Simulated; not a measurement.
# In: a listed cell, distorted in several ways, part 2 of 2

A set of self-consistent runs on In under random distortions, further strains and shifts, swapped elements, distortions that keep the symmetry, other functionals, to map its energy surface near the listed cell.

DFT PBE, scalar-relativistic, plane waves, PAW. The steps go on from the part before.

## Step 7: Another functional, on a distorted cell: PBEsol

Against the listed cell: strain xx, yy, zz, yz, xz, xy = +0.1, +0.1, +0.1, +0.0, +0.0, +0.0 %.

Contents of input.yaml:

```yaml
crystal:
  lattice:
    - [-1.627548489, 1.627548489, 2.476077597]
    - [1.627548489, -1.627548489, 2.476077597]
    - [1.627548489, 1.627548489, -2.476077597]
  atoms:
    - { symbol: In, position: [0.0, 0.0, 0.0] }
basis:
  ecutwfc: 420
kpoints:
  mp_grid: { grid: [18, 18, 18] }
hamiltonian:
  xc: pbesol
scf:
  occupations: { method: gaussian, width: 0.1 }
output:
  forces: true
  stress: true
  eigenvalues: true
```

What it wrote, cut to the lines that bear on the results:

```text
Warning: RAYON_NUM_THREADS=1 ignored (pool sized by the plan → 1); use --threads N
[...]
Pseudopotentials: kind: paw
Pseudopotential: In, paw, valence charge 13, recommended cutoff 420 eV (normal), In.paw
Functional definition: PBEsol
[...]
Crystal: 1 atoms, lattice volume = 26.236 Å³
Basis set: ecut = 420 eV, 533 PW (Γ), exchange–correlation on 48×48×48 points (8 copies of the dense FFT grid, shifted against one another)
Bands: 11, of which v1, the nominal top of the filled ones, is band 7 counted from 1 (6 counted from 0)
Symmetry: 16 space group operations
Space group: I4/mmm (ITA 139), of the structure as read, at distance tolerance 3.0e-5 Å
k-points: 480 of 5832
[...]
SCF iter   1: F=—  HF=-5525.407480 eV  |F-HF|=—  |Δ(HF+E_count)|=         —  Δρ=3.05e-3  dr2=2.39e-3  ethr=1.77e-3  ⟨swp⟩=5.0  Hψ=31092  notcnv=0
[...]
SCF iter   6: F=-5525.405604 eV  HF=-5525.405604 eV  |F-HF|=2.46e-11  |Δ(HF+E_count)|=   4.87e-9  Δρ=9.49e-7  dr2=1.41e-10  ethr=1.34e-10  ⟨swp⟩=4.2  Hψ=22754  notcnv=0
[...]
SCF converged after 6 iterations
Free energy (F): -5525.405604 eV
[...]
E sigma→0 (E₀):  -5525.404286 eV
Entropy (-TS):   -0.002638 eV (-2.638 meV/atom)
Fermi energy:    10.032138 eV
[...]
--- Forces (eV/Å), atoms counted from 1 ---
  atom   1  In     0.00000000     0.00000000     0.00000000
[...]
--- Stress (GPa, compression-positive) ---
       -1.137248      -0.000000       0.000000
       -0.000000      -1.137248       0.000000
       -0.000000       0.000000      -1.005172
  P = ⅓ Tr σ = -1.0932 GPa (-10.932 kbar)
--- Band table (eV; the first three rows and the last of 480) ---
  k-point 0: bands = ["-4.5746", "-4.4697", "-4.4697", "-4.3876", "-4.2833", "0.5047", "20.5396", "20.5396", "20.7073", "21.6125", "23.9681"]
[...]
```

It took 5 s on 1 thread of an x86-64 CPU, shared host; peak memory 0.47 GiB.

## Step 8: A random distortion, cell strained

Against the listed cell: strain xx, yy, zz, yz, xz, xy = +3.5, +2.6, +2.4, +0.1, -2.0, -1.1 %.

Contents of input.yaml:

```yaml
crystal:
  lattice:
    - [-1.7497326555, 1.687664595, 2.56719681]
    - [1.6507746555, -1.683409401, 2.499353832]
    - [1.7146403385, 1.648317084, -2.564399832]
  atoms:
    - { symbol: In, position: [0.0, 0.0, 0.0] }
basis:
  ecutwfc: 420
kpoints:
  mp_grid: { grid: [14, 14, 16] }
hamiltonian:
  xc: pbe
scf:
  occupations: { method: gaussian, width: 0.1 }
output:
  forces: true
  stress: true
  eigenvalues: true
```

What it wrote, cut to the lines that bear on the results:

```text
Warning: RAYON_NUM_THREADS=1 ignored (pool sized by the plan → 1); use --threads N
[...]
[... 3 set-up lines as earlier in the session ...]
[...]
Crystal: 1 atoms, lattice volume = 28.427 Å³
Basis set: ecut = 420 eV, 551 PW (Γ), exchange–correlation on 48×48×48 points (8 copies of the dense FFT grid, shifted against one another)
Bands: 11, of which v1, the nominal top of the filled ones, is band 7 counted from 1 (6 counted from 0)
[... 1 set-up line as earlier in the session ...]
Space group: P-1 (ITA 2), of the structure as read, at distance tolerance 3.1e-5 Å
k-points: 1572 of 3136
[...]
SCF iter   1: F=—  HF=-5597.842875 eV  |F-HF|=—  |Δ(HF+E_count)|=         —  Δρ=1.12e-3  dr2=1.95e-4  ethr=1.77e-3  ⟨swp⟩=5.0  Hψ=101584  notcnv=0
[...]
SCF iter   7: F=-5597.842454 eV  HF=-5597.842454 eV  |F-HF|=6.44e-9  |Δ(HF+E_count)|=   5.73e-8  Δρ=5.57e-6  dr2=4.94e-9  ethr=7.69e-10  ⟨swp⟩=5.1  Hψ=54063  notcnv=0
[...]
SCF converged after 7 iterations
Free energy (F): -5597.842454 eV
[...]
E sigma→0 (E₀):  -5597.841248 eV
Entropy (-TS):   -0.002412 eV (-2.412 meV/atom)
Fermi energy:    9.160572 eV
[...]
--- Forces (eV/Å), atoms counted from 1 ---
  atom   1  In     0.00000000     0.00000000     0.00000000
[...]
--- Stress (GPa, compression-positive) ---
       -1.209132       0.114782       0.033958
        0.114782      -1.013177       0.092126
        0.033958       0.092126      -1.036435
  P = ⅓ Tr σ = -1.0862 GPa (-10.862 kbar)
--- Band table (eV; the first three rows and the last of 1572) ---
  k-point 0: bands = ["-5.4805", "-5.4101", "-5.3911", "-5.3277", "-5.2510", "0.1439", "18.3923", "19.0665", "19.4057", "20.6428", "21.8664"]
[...]
```

It took 17 s on 1 thread of an x86-64 CPU, shared host; peak memory 0.78 GiB.

## Step 9: A change within a subgroup

The change: strain xx, yy, zz, yz, xz, xy = +2.5, +3.9, +4.3, -2.0, +0.0, +0.0 %.

Contents of input.yaml:

```yaml
crystal:
  lattice:
    - [-1.6666899195, 1.639537959, 2.548103724]
    - [1.6666899195, -1.738495959, 2.613149724]
    - [1.6666899195, 1.738495959, -2.613149724]
  atoms:
    - { symbol: In, position: [0.0, 0.0, 0.0] }
basis:
  ecutwfc: 420
kpoints:
  mp_grid: { grid: [16, 16, 16] }
hamiltonian:
  xc: pbe
scf:
  occupations: { method: gaussian, width: 0.1 }
output:
  forces: true
  stress: true
  eigenvalues: true
```

What it wrote, cut to the lines that bear on the results:

```text
Warning: RAYON_NUM_THREADS=1 ignored (pool sized by the plan → 1); use --threads N
[...]
[... 3 set-up lines as earlier in the session ...]
[...]
Crystal: 1 atoms, lattice volume = 29.048 Å³
Basis set: ecut = 420 eV, 557 PW (Γ), exchange–correlation on 48×48×48 points (8 copies of the dense FFT grid, shifted against one another)
Bands: 11, of which v1, the nominal top of the filled ones, is band 7 counted from 1 (6 counted from 0)
Symmetry: 4 space group operations
Space group: C2/m (ITA 12), of the structure as read, at distance tolerance 3.1e-5 Å
k-points: 1098 of 4096
[...]
SCF iter   1: F=—  HF=-5597.836769 eV  |F-HF|=—  |Δ(HF+E_count)|=         —  Δρ=1.10e-3  dr2=1.85e-4  ethr=1.77e-3  ⟨swp⟩=5.0  Hψ=70852  notcnv=0
[...]
SCF iter   6: F=-5597.836348 eV  HF=-5597.836348 eV  |F-HF|=2.54e-8  |Δ(HF+E_count)|=   3.10e-8  Δρ=1.12e-5  dr2=2.12e-8  ethr=7.69e-10  ⟨swp⟩=5.3  Hψ=38506  notcnv=0
[...]
SCF converged after 6 iterations
Free energy (F): -5597.836348 eV
[...]
E sigma→0 (E₀):  -5597.835059 eV
Entropy (-TS):   -0.002578 eV (-2.578 meV/atom)
Fermi energy:    8.855292 eV
[...]
--- Forces (eV/Å), atoms counted from 1 ---
  atom   1  In     0.00000000     0.00000000     0.00000000
[...]
--- Stress (GPa, compression-positive) ---
       -1.717510       0.000000       0.000000
        0.000000      -1.828894       0.287910
        0.000000       0.287910      -1.512835
  P = ⅓ Tr σ = -1.6864 GPa (-16.864 kbar)
--- Band table (eV; the first three rows and the last of 1098) ---
  k-point 0: bands = ["-5.7523", "-5.6625", "-5.6512", "-5.6034", "-5.5151", "0.0030", "17.9109", "18.6638", "18.9103", "20.3231", "21.4058"]
[...]
```

Run time: 11 s. Hardware: 1 thread of an x86-64 CPU, shared host; peak memory 0.66 GiB.

## Step 10: A change within a subgroup

Against the listed cell: strain xx, yy, zz, yz, xz, xy = -0.7, +6.6, +1.8, +0.0, +0.0, +3.1 %.

Contents of input.yaml:

```yaml
crystal:
  lattice:
    - [-1.564811622, 1.6827888045, 2.5191490665]
    - [1.564811622, -1.6827888045, 2.5191490665]
    - [1.665307692, 1.7832848745, -2.5191490665]
  atoms:
    - { symbol: In, position: [0.0, 0.0, 0.0] }
basis:
  ecutwfc: 420
kpoints:
  mp_grid: { grid: [16, 16, 16] }
hamiltonian:
  xc: pbe
scf:
  occupations: { method: gaussian, width: 0.1 }
output:
  forces: true
  stress: true
  eigenvalues: true
  populations: true
```

What it wrote, cut to the lines that bear on the results:

```text
Warning: RAYON_NUM_THREADS=1 ignored (pool sized by the plan → 1); use --threads N
[...]
[... 3 set-up lines as earlier in the session ...]
[...]
Crystal: 1 atoms, lattice volume = 28.179 Å³
Basis set: ecut = 420 eV, 557 PW (Γ), exchange–correlation on 48×48×48 points (8 copies of the dense FFT grid, shifted against one another)
Bands: 11, of which v1, the nominal top of the filled ones, is band 7 counted from 1 (6 counted from 0)
[... 1 set-up line as earlier in the session ...]
Space group: C2/m (ITA 12), of the structure as read, at distance tolerance 3.0e-5 Å
k-points: 1098 of 4096
[...]
SCF iter   1: F=—  HF=-5597.840674 eV  |F-HF|=—  |Δ(HF+E_count)|=         —  Δρ=1.12e-3  dr2=2.13e-4  ethr=1.77e-3  ⟨swp⟩=5.0  Hψ=70962  notcnv=0
[...]
SCF iter   7: F=-5597.840250 eV  HF=-5597.840250 eV  |F-HF|=5.48e-9  |Δ(HF+E_count)|=   6.63e-8  Δρ=5.25e-6  dr2=4.29e-9  ethr=7.69e-10  ⟨swp⟩=5.2  Hψ=38470  notcnv=0
[...]
SCF converged after 7 iterations
Free energy (F): -5597.840250 eV
[...]
E sigma→0 (E₀):  -5597.839141 eV
Entropy (-TS):   -0.002218 eV (-2.218 meV/atom)
Fermi energy:    9.249846 eV
[...]
--- Forces (eV/Å), atoms counted from 1 ---
  atom   1  In     0.00000000     0.00000000     0.00000000
[...]
--- Stress (GPa, compression-positive) ---
        0.215338      -0.022833      -0.000000
       -0.022833      -1.337993       0.000000
       -0.000000       0.000000      -1.003045
  P = ⅓ Tr σ = -0.7086 GPa (-7.086 kbar)
--- Band table (eV; the first three rows and the last of 1098) ---
  k-point 0: bands = ["-5.3919", "-5.3412", "-5.2461", "-5.2183", "-5.1366", "0.1983", "18.2245", "18.8470", "20.1363", "21.1466", "21.8456"]
[...]
--- Löwdin populations: 1 site ---
  site symbol       q [e]
     0     In     12.9824
  spilling = 0.001354 (of n_electrons = 13.000000)
```

It took 15 s on 1 thread of an x86-64 CPU, shared host; peak memory 0.64 GiB.

Per atom:

| atom | Löwdin electrons |
| --- | --- |
| In1 | 12.98 |

## Step 11: Results

This closing draws on all 2 parts.

| step | case | energy (meV/atom) | pressure (GPa) | largest force (eV/Å) | gap on the mesh (eV) |
| --- | --- | --- | --- | --- | --- |
| 2 | a change within the space group | +0.0 | 4.7 | 0.00 | 0.00 |
| 3 | a change within the space group | -37.4 | 0.2 | 0.00 | 0.00 |
| 4 | a random distortion, cell strained | +18.8* | 6.1 | 0.00 | 0.00 |
| 6 | one element swapped, cell strained: In → Tl | n/a | 7.5 | 0.00 | 0.00 |
| 7 | another functional, on a distorted cell: PBEsol | n/a | -1.1 | 0.00 | 0.00 |
| 8 | a random distortion, cell strained | -32.0* | -1.1 | 0.00 | 0.00 |
| 9 | a change within a subgroup | -25.8* | -1.7 | 0.00 | 0.00 |
| 10 | a change within a subgroup | -29.9* | -0.7 | 0.00 | 0.00 |

Energies are counted from step 2, with the smearing taken to zero; a star marks another k mesh, which can shift energies by itself, so starred rows don't rank against the others. Other atoms or functionals have another zero of energy (n/a). A gap of 0.00 means none on the mesh at this level.

**Reading.** With one atom in the cell, moving it shifts the whole crystal, so no force arises from that. The distorted cells of the listed formula and level show no gap on the mesh. The runs treat Tl without spin-orbit coupling.
